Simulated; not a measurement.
# C₂H₆FNSi: one molecule under many settings

Aim: run C₂H₆FNSi under a spread of inputs, and see what each costs and gives.

The runs use an electronic-structure code, Gaussian basis; the settings change from run to run.

## 1. The molecule

An earlier PBE0-D4 in a triple-zeta def2 set relaxation fixed the geometry.

SMILES `N/C=C(\F)[SiH3]`, 11 atoms, charge 0, spin multiplicity 1.

Atoms are counted from 1 here; the program's logs count them from 0.

Bond lengths: N1–C2 1.369 Å, N1–H6 1.007 Å, N1–H7 1.004 Å, C2–C3 1.339 Å, C2–H8 1.083 Å, C3–F4 1.371 Å, C3–Si5 1.849 Å, Si5–H9 1.487 Å, Si5–H10 1.488 Å, Si5–H11 1.488 Å. Angles: C2–N1–H6 116.0°, C2–N1–H7 117.1°, H6–N1–H7 114.5°, N1–C2–C3 125.3°, N1–C2–H8 116.4°, C3–C2–H8 118.2°, C2–C3–F4 116.5°, C2–C3–Si5 126.3°, F4–C3–Si5 117.2°, C3–Si5–H9 106.6°, C3–Si5–H10 111.9°, C3–Si5–H11 111.4°, H9–Si5–H10 109.6°, H9–Si5–H11 109.7°, H10–Si5–H11 107.6°.

## 2. PBE-QIDH/pcseg-2

Options: multiplicity 3, atoms shaken by 0.03 Å.

File in.yaml:

```yaml
crystal:
  periodic: [false, false, false]
  atoms:
    - {symbol: N, position_ang: [-1.604594, 1.584853, -0.240953]}
    - {symbol: C, position_ang: [-0.935423, 0.346515, -0.240652]}
    - {symbol: C, position_ang: [0.439558, 0.126261, 0.055531]}
    - {symbol: F, position_ang: [1.104614, 1.378720, 0.390532]}
    - {symbol: Si, position_ang: [1.347440, -1.384426, 0.092048]}
    - {symbol: H, position_ang: [-1.111922, 2.347225, 0.203609]}
    - {symbol: H, position_ang: [-2.545245, 1.547662, -0.061074]}
    - {symbol: H, position_ang: [-1.471078, -0.465460, -0.438545]}
    - {symbol: H, position_ang: [0.324095, -2.416124, -0.350055]}
    - {symbol: H, position_ang: [2.444071, -1.374551, -0.955823]}
    - {symbol: H, position_ang: [1.898735, -1.655013, 1.375301]}
basis:
  gaussian: {orbitals: pcseg-2}
magnetization: {spin_polarized: true, initial_magnetization: 2}
hamiltonian: {xc: {name: PBE-QIDH}}
output: {forces: true}
```

Started as:

```console
dft run in.yaml --threads 4 --pin off --events-out ev --progress --plain --max-ram 10444MiB
```

Log (excerpt; [...] marks lines left out):

```text
Functional definition: PBE-QIDH
  name "PBE-QIDH"
  cite "Brémond, Sancho-García, Pérez-Jiménez & Adamo, J. Chem. Phys. 141, 031101 (2014) doi:10.1063/1.4890314"
  cite "Perdew, Burke & Ernzerhof, Phys. Rev. Lett. 77, 3865 (1996) doi:10.1103/PhysRevLett.77.3865"
[...]
1405 factors; integrals over basis functions are off by at most 1.4e-3 eV
[...]
mean field -14231.67169262 eV, -523.0042881302 hartree, gradient 7.9e-6 eV, S^2 2.016686; 0 other end points of the search recorded, 0 dependent functions left out
9 core orbitals not correlated: weight in the atoms' cores, before any rotation towards them, 1.000 or more for the frozen orbitals, at most 0.000 for the correlated occupied ones
reference -14231.67171002 eV, -523.0042887696 hartree; 16, 14 occupied and 213, 215 virtual orbitals, 1405 factors
second order -26.12986879 eV of doubles, -0.00000000 eV of singles
[...]
Total energy: -14240.38166628 eV, -523.3243737585 hartree
Atom 0 at    -1.604594     1.584853    -0.240953 Å, force     3.757035    -0.762148    -0.099234 eV/Å
Atom 1 at    -0.935423     0.346515    -0.240652 Å, force    -2.022134     3.887311    -0.128851 eV/Å
Atom 2 at     0.439558     0.126261     0.055531 Å, force     3.023947     4.193701     1.292323 eV/Å
Atom 3 at     1.104614     1.378720     0.390532 Å, force    -1.157220    -2.587988    -0.628256 eV/Å
Atom 4 at     1.347440    -1.384426     0.092048 Å, force     0.554142    -1.418847    -1.801154 eV/Å
Atom 5 at    -1.111922     2.347225     0.203609 Å, force    -0.228161    -0.294944    -0.168887 eV/Å
Atom 6 at    -2.545245     1.547662    -0.061074 Å, force    -2.271080    -0.046875     0.445917 eV/Å
Atom 7 at    -1.471078    -0.465460    -0.438545 Å, force    -2.321572    -2.947225    -0.806275 eV/Å
Atom 8 at     0.324095    -2.416124    -0.350055 Å, force     0.495911     0.401249     0.375828 eV/Å
Atom 9 at     2.444071    -1.374551    -0.955823 Å, force    -0.317970    -0.057168     0.528049 eV/Å
Atom 10 at     1.898735    -1.655013     1.375301 Å, force     0.487102    -0.367064     0.990538 eV/Å
Dipole moment:    -0.413349    -0.019920     0.144014 e Å
```

It took 22 s on 4 threads of Arm Neoverse V2, shared host; peak memory 1.2 GiB.

Largest force 5.329 eV/Å, dipole 2.10 D, ⟨S²⟩ 2.017.

## 3. SVWN5/6-31G*

Set apart from the defaults: charge +1, multiplicity 2, restricted open-shell orbitals, the search for lower states set to off.

File in.yaml:

```yaml
crystal:
  periodic: [false, false, false]
  atoms:
    - {symbol: N, position_ang: [-1.559652, 1.554580, -0.236054]}
    - {symbol: C, position_ang: [-0.896034, 0.357912, -0.185786]}
    - {symbol: C, position_ang: [0.404035, 0.205509, 0.094189]}
    - {symbol: F, position_ang: [1.097645, 1.342835, 0.419625]}
    - {symbol: Si, position_ang: [1.349770, -1.383201, 0.074041]}
    - {symbol: H, position_ang: [-1.089589, 2.338018, 0.187139]}
    - {symbol: H, position_ang: [-2.552373, 1.533855, -0.084389]}
    - {symbol: H, position_ang: [-1.469943, -0.523361, -0.445890]}
    - {symbol: H, position_ang: [0.378179, -2.450415, -0.282107]}
    - {symbol: H, position_ang: [2.452966, -1.358262, -0.923526]}
    - {symbol: H, position_ang: [1.950397, -1.674471, 1.403359]}
basis:
  gaussian: {orbitals: "6-31G*"}
total_charge: 1
magnetization: {spin_polarized: false, initial_magnetization: 1}
hamiltonian: {xc: {name: SVWN5}}
scf: {lower_state_search: off}
output: {forces: true}
```

Launched as before.

Log (excerpt; [...] marks lines left out):

```text
Functional definition: SVWN5
  name "SVWN5"
  cite "Dirac, Proc. Camb. Phil. Soc. 26, 376 (1930) doi:10.1017/S0305004100016108"
  cite "Slater, Phys. Rev. 81, 385 (1951) doi:10.1103/PhysRev.81.385"
  cite "Vosko, Wilk & Nusair, Can. J. Phys. 58, 1200 (1980) doi:10.1139/p80-159"
[...]
1108 factors; their error is unknown
[...]
mean field -14165.60057136 eV, -520.5762192084 hartree, gradient 2.8e-6 eV, S^2 0.750000; 0 other end points of the search recorded, 0 dependent functions left out
[...]
reference -14165.60060211 eV, -520.5762203385 hartree; 24, 23 occupied and 67, 68 virtual orbitals, 1108 factors
Total energy: -14165.60060211 eV, -520.5762203385 hartree
Atom 0 at    -1.559652     1.554580    -0.236054 Å, force     1.681131    -2.540865     0.762053 eV/Å
Atom 1 at    -0.896034     0.357912    -0.185786 Å, force    -3.429549     2.138144    -0.898368 eV/Å
Atom 2 at     0.404035     0.205509     0.094189 Å, force     3.614312     1.819256     0.961720 eV/Å
Atom 3 at     1.097645     1.342835     0.419625 Å, force    -1.188816    -1.530187    -0.495795 eV/Å
Atom 4 at     1.349770    -1.383201     0.074041 Å, force     0.410977    -1.134120     0.003728 eV/Å
Atom 5 at    -1.089589     2.338018     0.187139 Å, force     0.582759     1.027513     0.098184 eV/Å
Atom 6 at    -2.552373     1.533855    -0.084389 Å, force    -1.179483     0.061294    -0.364913 eV/Å
Atom 7 at    -1.469943    -0.523361    -0.445890 Å, force    -0.358722    -0.423883    -0.094070 eV/Å
Atom 8 at     0.378179    -2.450415    -0.282107 Å, force    -0.233740     0.046183    -0.047003 eV/Å
Atom 9 at     2.452966    -1.358262    -0.923526 Å, force     0.099598     0.312402    -0.196976 eV/Å
Atom 10 at     1.950397    -1.674471     1.403359 Å, force     0.001532     0.224263     0.271439 eV/Å
Dipole moment:    -0.882189     0.248523     0.006027 e Å
Checks for a lower state left out: stability, starts, cluster_reference, orbital_swaps, neighbouring_geometries, increment
```

Run time: 0.65 s. Hardware: 4 threads of Arm Neoverse V2, shared host.

Largest force 4.159 eV/Å.

## 4. PBE-QIDH/pcseg-2

in.yaml: that of step 3 with these lines changed.

```diff
@@ -15,7 +15,4 @@
 basis:
-  gaussian: {orbitals: "6-31G*"}
-total_charge: 1
-magnetization: {spin_polarized: false, initial_magnetization: 1}
-hamiltonian: {xc: {name: SVWN5}}
-scf: {lower_state_search: off}
+  gaussian: {orbitals: pcseg-2}
+hamiltonian: {xc: {name: PBE-QIDH}}
 output: {forces: true}
```

The command is unchanged.

Log (excerpt; [...] marks lines left out):

```text
Functional definition: PBE-QIDH
  name "PBE-QIDH"
  cite "Brémond, Sancho-García, Pérez-Jiménez & Adamo, J. Chem. Phys. 141, 031101 (2014) doi:10.1063/1.4890314"
  cite "Perdew, Burke & Ernzerhof, Phys. Rev. Lett. 77, 3865 (1996) doi:10.1103/PhysRevLett.77.3865"
[...]
1408 factors; integrals over basis functions are off by at most 1.2e-3 eV
[...]
mean field -14235.38424158 eV, -523.1407217882 hartree, gradient 2.8e-6 eV, S^2 0.000000; 0 other end points of the search recorded, 0 dependent functions left out
9 core orbitals not correlated: weight in the atoms' cores, before any rotation towards them, 1.000 or more for the frozen orbitals, at most 0.000 for the correlated occupied ones
reference -14235.38425846 eV, -523.1407224083 hartree; 15, 15 occupied and 214, 214 virtual orbitals, 1408 factors
second order -27.22425936 eV of doubles, -0.00000000 eV of singles
[...]
Atom 1 at    -0.896034     0.357912    -0.185786 Å, force     0.094555    -0.121274     0.013249 eV/Å
Atom 2 at     0.404035     0.205509     0.094189 Å, force    -0.100034     0.163269     0.002609 eV/Å
Atom 3 at     1.097645     1.342835     0.419625 Å, force    -0.149328    -0.201462    -0.065502 eV/Å
Atom 4 at     1.349770    -1.383201     0.074041 Å, force     0.105495    -0.137938     0.005293 eV/Å
Atom 5 at    -1.089589     2.338018     0.187139 Å, force    -0.126190    -0.222866    -0.098384 eV/Å
Atom 6 at    -2.552373     1.533855    -0.084389 Å, force     0.278118    -0.003403    -0.021763 eV/Å
Atom 7 at    -1.469943    -0.523361    -0.445890 Å, force     0.127837     0.176870     0.053692 eV/Å
Atom 8 at     0.378179    -2.450415    -0.282107 Å, force     0.109581     0.141267     0.043199 eV/Å
Atom 9 at     2.452966    -1.358262    -0.923526 Å, force    -0.160592     0.010551     0.126154 eV/Å
Atom 10 at     1.950397    -1.674471     1.403359 Å, force    -0.094953     0.049777    -0.172986 eV/Å
Dipole moment:    -0.534733     0.003752     0.053743 e Å
```

Run time: 11 s. Hardware: 4 threads of Arm Neoverse V2, shared host; peak memory 0.76 GiB.

Largest force 0.279 eV/Å, dipole 2.58 D.

## 5. B2PLYP/cc-pVTZ

This run has multiplicity 3, a point charge of 0.50 e beside it.

in.yaml: that of step 4 with these lines changed.

```diff
@@ -15,4 +15,4 @@
 basis:
-  gaussian: {orbitals: pcseg-2}
-hamiltonian: {xc: {name: PBE-QIDH}}
-output: {forces: true}
+  gaussian: {orbitals: cc-pVTZ, point_charges: [{charge: 0.50, position_ang: [6.778, -0.652, 0.256]}]}
+magnetization: {spin_polarized: true, initial_magnetization: 2}
+hamiltonian: {xc: {name: B2PLYP}}
```

Same command.

Log (excerpt; [...] marks lines left out):

```text
Functional definition: B2PLYP
  name "B2PLYP"
  cite "Grimme, J. Chem. Phys. 124, 034108 (2006) doi:10.1063/1.2148954"
  cite "Becke, Phys. Rev. A 38, 3098 (1988) doi:10.1103/PhysRevA.38.3098"
  cite "Lee, Yang & Parr, Phys. Rev. B 37, 785 (1988) doi:10.1103/PhysRevB.37.785"
[...]
1383 factors; integrals over basis functions are off by at most 1.2e-3 eV
[...]
mean field -14238.50749512 eV, -523.2554992386 hartree, gradient 5.2e-6 eV, S^2 2.013726; 0 other end points of the search recorded, 0 dependent functions left out
9 core orbitals not correlated: weight in the atoms' cores, before any rotation towards them, 1.000 or more for the frozen orbitals, at most 0.000 for the correlated occupied ones
reference -14238.50766593 eV, -523.2555055159 hartree; 16, 14 occupied and 213, 215 virtual orbitals, 1383 factors
second order -28.71181355 eV of doubles, -0.00000000 eV of singles
Total energy: -14246.25985559 eV, -523.5403932313 hartree
```

It took 7.5 s on 4 threads of Arm Neoverse V2, shared host; peak memory 0.72 GiB.

⟨S²⟩ 2.014.

## 6. B2GP-PLYP/STO-3G

Options: charge +1, multiplicity 2, atoms shaken by 0.03 Å, density fitting with cc-pVTZ-jkfit.

File in.yaml:

```yaml
crystal:
  periodic: [false, false, false]
  atoms:
    - {symbol: N, position_ang: [-1.550154, 1.523890, -0.197332]}
    - {symbol: C, position_ang: [-0.915252, 0.324347, -0.166455]}
    - {symbol: C, position_ang: [0.366421, 0.208513, 0.066182]}
    - {symbol: F, position_ang: [1.146021, 1.298795, 0.399968]}
    - {symbol: Si, position_ang: [1.389639, -1.372624, 0.093712]}
    - {symbol: H, position_ang: [-1.073688, 2.291533, 0.129658]}
    - {symbol: H, position_ang: [-2.596391, 1.492507, -0.068364]}
    - {symbol: H, position_ang: [-1.477058, -0.528323, -0.465240]}
    - {symbol: H, position_ang: [0.384344, -2.425428, -0.274787]}
    - {symbol: H, position_ang: [2.391428, -1.311631, -0.895939]}
    - {symbol: H, position_ang: [2.003681, -1.713936, 1.397522]}
basis:
  gaussian: {orbitals: STO-3G, fitting: {mean_field: cc-pVTZ-jkfit}}
total_charge: 1
magnetization: {spin_polarized: true, initial_magnetization: 1}
hamiltonian: {xc: {name: B2GP-PLYP}}
```

Launched as before.

Log (excerpt; [...] marks lines left out):

```text
Functional definition: B2GP-PLYP
  name "B2GP-PLYP"
  cite "Karton, Tarnopolsky, Lamère, Schatz & Martin, J. Phys. Chem. A 112, 12868 (2008) doi:10.1021/jp801805p"
  cite "Becke, Phys. Rev. A 38, 3098 (1988) doi:10.1103/PhysRevA.38.3098"
  cite "Lee, Yang & Parr, Phys. Rev. B 37, 785 (1988) doi:10.1103/PhysRevB.37.785"
[...]
617 factors; integrals over basis functions are off by at most 8.5e-4 eV
[...]
mean field -14053.86544430 eV, -516.4700290257 hartree, gradient 6.6e-6 eV, S^2 0.778226; 0 other end points of the search recorded, 0 dependent functions left out
9 core orbitals not correlated: weight in the atoms' cores, before any rotation towards them, 1.000 or more for the frozen orbitals, at most 0.000 for the correlated occupied ones
reference -14053.86553683 eV, -516.4700324263 hartree; 15, 14 occupied and 11, 12 virtual orbitals, 617 factors
second order -7.25311145 eV of doubles, -0.00000000 eV of singles
Total energy: -14056.47665695 eV, -516.5659893210 hartree
```

Wall time 0.7 s (4 threads of Arm Neoverse V2, shared host).

⟨S²⟩ 0.778.

(Part 1 of 2 ends here.)
